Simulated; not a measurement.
# InAs: Al on a In site

Aim: put Al on a In site into a supercell of InAs, relax it, and see where its spin, its levels and any extra charge sit.

Program: an electronic-structure code. Level of theory: DFT PBE, scalar-relativistic, plane waves, PAW. These are calculated values, not measurements.

### Step 1. The system as given

Symmetry: P6_3mc, No. 186, hexagonal system. Conventional cell: a = 4.311 Å, b = 4.311 Å, c = 7.089 Å, α = 90.00°, β = 90.00°, γ = 120.00°. Around In (site symmetry 3m) lie 4 As at 2.64 to 2.65 Å. Around As (site symmetry 3m) lie 4 In at 2.64 to 2.65 Å.

Structure file:

```
In As
1.0
    -6.46710    3.73378    7.08879
     6.46710   -3.73378    7.08879
     6.46710   11.20134   -7.08878
In As
24 24
Cartesian
  -2.1557 1.2446 3.5486
  -2.1557 1.2446 10.6373
  2.1557 1.2446 10.6373
  2.1557 1.2446 3.5486
  6.4671 1.2446 3.5486
  0.0000 4.9784 3.5486
  4.3114 4.9784 3.5486
  -2.1557 8.7122 3.5486
  2.1557 8.7122 3.5486
  8.6228 4.9784 3.5486
  6.4671 8.7122 -3.5402
  6.4671 8.7122 3.5486
  -4.3114 2.4892 7.0930
  2.1557 -1.2446 7.0930
  0.0000 2.4892 0.0042
  0.0000 2.4892 7.0929
  4.3114 2.4892 7.0930
  4.3114 2.4892 0.0042
  2.1557 6.2230 7.0930
  2.1557 6.2230 0.0042
  6.4671 6.2230 0.0042
  0.0000 9.9568 0.0042
  4.3114 9.9567 0.0042
  10.7785 6.2230 0.0042
  -2.1557 1.2446 6.2021
  4.3114 -2.4892 6.2021
  -4.3114 4.9784 6.2021
  2.1557 1.2446 6.2021
  6.4671 1.2446 6.2021
  0.0000 4.9784 6.2021
  4.3114 4.9784 6.2021
  4.3114 4.9784 -0.8867
  2.1557 8.7122 6.2021
  2.1557 8.7122 -0.8867
  6.4671 8.7122 -0.8867
  6.4671 8.7122 6.2021
  2.1557 -1.2446 2.6577
  2.1557 -1.2446 9.7465
  0.0000 2.4892 2.6577
  0.0000 2.4892 9.7465
  -2.1557 6.2230 2.6577
  4.3114 2.4892 2.6577
  8.6228 2.4892 2.6577
  2.1557 6.2230 2.6577
  6.4671 6.2230 2.6577
  0.0000 9.9568 2.6577
  4.3114 9.9567 2.6577
  4.3114 9.9567 -4.4311
```

The runs take a perfect supercell of 48 atoms; the defect goes to fractional position (0.417, 0.084, 0.000).

### Step 2. The perfect supercell

input.yaml

```yaml
crystal:
  lattice:
    - [-6.4671, 3.733782, 7.088786]
    - [6.4671, -3.733782, 7.088786]
    - [6.4671, 11.201345, -7.088785]
  atoms:
    - { symbol: In, position: [0.416961, 0.083627, 0.0] }
    - { symbol: In, position: [0.916961, 0.583627, 0.0] }
    - { symbol: In, position: [0.750294, 0.91696, 0.166667] }
    - { symbol: In, position: [0.250294, 0.41696, 0.166667] }
    - { symbol: In, position: [0.083628, 0.750294, 0.333333] }
    - { symbol: In, position: [0.583628, 0.250294, 0.333333] }
    - { symbol: In, position: [0.416961, 0.583627, 0.5] }
    - { symbol: In, position: [0.916961, 0.083627, 0.5] }
    - { symbol: In, position: [0.750294, 0.41696, 0.666667] }
    - { symbol: In, position: [0.250294, 0.91696, 0.666667] }
    - { symbol: In, position: [0.083628, 0.250294, 0.833333] }
    - { symbol: In, position: [0.583628, 0.750294, 0.833333] }
    - { symbol: In, position: [0.833627, 0.166961, 0.0] }
    - { symbol: In, position: [0.333627, 0.666961, 0.0] }
    - { symbol: In, position: [0.16696, 0.000294, 0.166667] }
    - { symbol: In, position: [0.66696, 0.500294, 0.166667] }
    - { symbol: In, position: [0.500294, 0.833628, 0.333333] }
    - { symbol: In, position: [0.000294, 0.333628, 0.333333] }
    - { symbol: In, position: [0.833627, 0.666961, 0.5] }
    - { symbol: In, position: [0.333627, 0.166961, 0.5] }
    - { symbol: In, position: [0.16696, 0.500294, 0.666667] }
    - { symbol: In, position: [0.66696, 0.000294, 0.666667] }
    - { symbol: In, position: [0.500294, 0.333628, 0.833333] }
    - { symbol: In, position: [0.000294, 0.833628, 0.833333] }
    - { symbol: As, position: [0.604123, 0.270789, 0.0] }
    - { symbol: As, position: [0.104123, 0.770789, 0.0] }
    - { symbol: As, position: [0.937456, 0.104122, 0.166667] }
    - { symbol: As, position: [0.437456, 0.604122, 0.166667] }
    - { symbol: As, position: [0.27079, 0.937456, 0.333333] }
    - { symbol: As, position: [0.77079, 0.437456, 0.333333] }
    - { symbol: As, position: [0.604123, 0.770789, 0.5] }
    - { symbol: As, position: [0.104123, 0.270789, 0.5] }
    - { symbol: As, position: [0.937456, 0.604122, 0.666667] }
    - { symbol: As, position: [0.437456, 0.104122, 0.666667] }
    - { symbol: As, position: [0.27079, 0.437456, 0.833333] }
    - { symbol: As, position: [0.77079, 0.937456, 0.833333] }
    - { symbol: As, position: [0.020789, 0.354123, 0.0] }
    - { symbol: As, position: [0.520789, 0.854123, 0.0] }
    - { symbol: As, position: [0.354122, 0.187456, 0.166667] }
    - { symbol: As, position: [0.854122, 0.687456, 0.166667] }
    - { symbol: As, position: [0.687456, 0.02079, 0.333333] }
    - { symbol: As, position: [0.187456, 0.52079, 0.333333] }
    - { symbol: As, position: [0.020789, 0.854123, 0.5] }
    - { symbol: As, position: [0.520789, 0.354123, 0.5] }
    - { symbol: As, position: [0.354122, 0.687456, 0.666667] }
    - { symbol: As, position: [0.854122, 0.187456, 0.666667] }
    - { symbol: As, position: [0.687456, 0.52079, 0.833333] }
    - { symbol: As, position: [0.187456, 0.02079, 0.833333] }
basis:
  ecutwfc: 420
  fft_grid_basis: typed
kpoints:
  mp_grid: { grid: [1, 1, 1] }
hamiltonian:
  xc: pbe
  pseudopotentials: { kind: paw }
scf:
  occupations: { method: gaussian, width: 0.05 }
output:
  forces: true
  stress: false
  eigenvalues: true
  bader: false
  write_density: true
  volumetric_format: npy
```

Started as:

```console
$ dft run input.yaml --threads 8 --pin off --max-ram 16384MiB --backend cpu --events-out ev --progress --plain --runs-dir out
```

Log (excerpt; [...] marks lines left out):

```text
Warning: the atoms were moved onto the symmetric positions of the space group found under crystal.symmetry.tolerance 1.0e-5 (fractional; no operation is sought that the atoms, as they stand in a round, miss by more than twice it, and no atom is moved by as much as it), and the run uses [...]
Warning: RAYON_NUM_THREADS=8 ignored (pool sized by the plan → 8); use --threads N
[...]
Pseudopotentials: kind: paw
Pseudopotential: In, paw, valence charge 13, recommended cutoff 420 eV (normal), In.paw
Pseudopotential: As, paw, valence charge 15, recommended cutoff 420 eV (normal), As.paw
Functional definition: PBE
[...]
Crystal: 48 atoms, lattice volume = 1369.369 Å³
Basis set: ecut = 420 eV, 26801 PW (Γ), exchange–correlation on 144×144×200 points (8 copies of the dense FFT grid, shifted against one another)
[...]
SCF iter   8: F=-250905.780489 eV  HF=-250905.780489 eV  |F-HF|=3.43e-8  |Δ(HF+E_count)|=   1.32e-7  Δρ=1.47e-6  dr2=2.29e-8  ethr=1.49e-11  ⟨swp⟩=10.0  Hψ=1980  notcnv=0
[...]
SCF converged after 8 iterations
Free energy (F): -250905.780489 eV
[...]
E sigma→0 (E₀):  -250905.751317 eV
Entropy (-TS):   -0.058342 eV (-1.215 meV/atom)
Fermi energy:    7.453406 eV
[...]
--- Forces (eV/Å), atoms counted from 1 ---
  atom   1  In    -0.07460754     0.04307468     0.08275524
  atom   2  In    -0.07460754     0.04307468     0.08275524
  atom   3  In    -0.07460754     0.04307468     0.08275524
  atom   4  In    -0.07460754     0.04307468     0.08275524
  atom   5  In    -0.07460754     0.04307468     0.08275524
  atom   6  In    -0.07460754     0.04307468     0.08275524
  atom   7  In    -0.07460754     0.04307468     0.08275524
  atom   8  In    -0.07460754     0.04307468     0.08275524
[...]
--- Band table (eV) ---
[...]
```

Wall time 5.3 s (8 threads of Intel Xeon 6975P-C (Granite Rapids), shared host); peak memory 1.9 GiB.

(Part 1 of 3 ends here.)
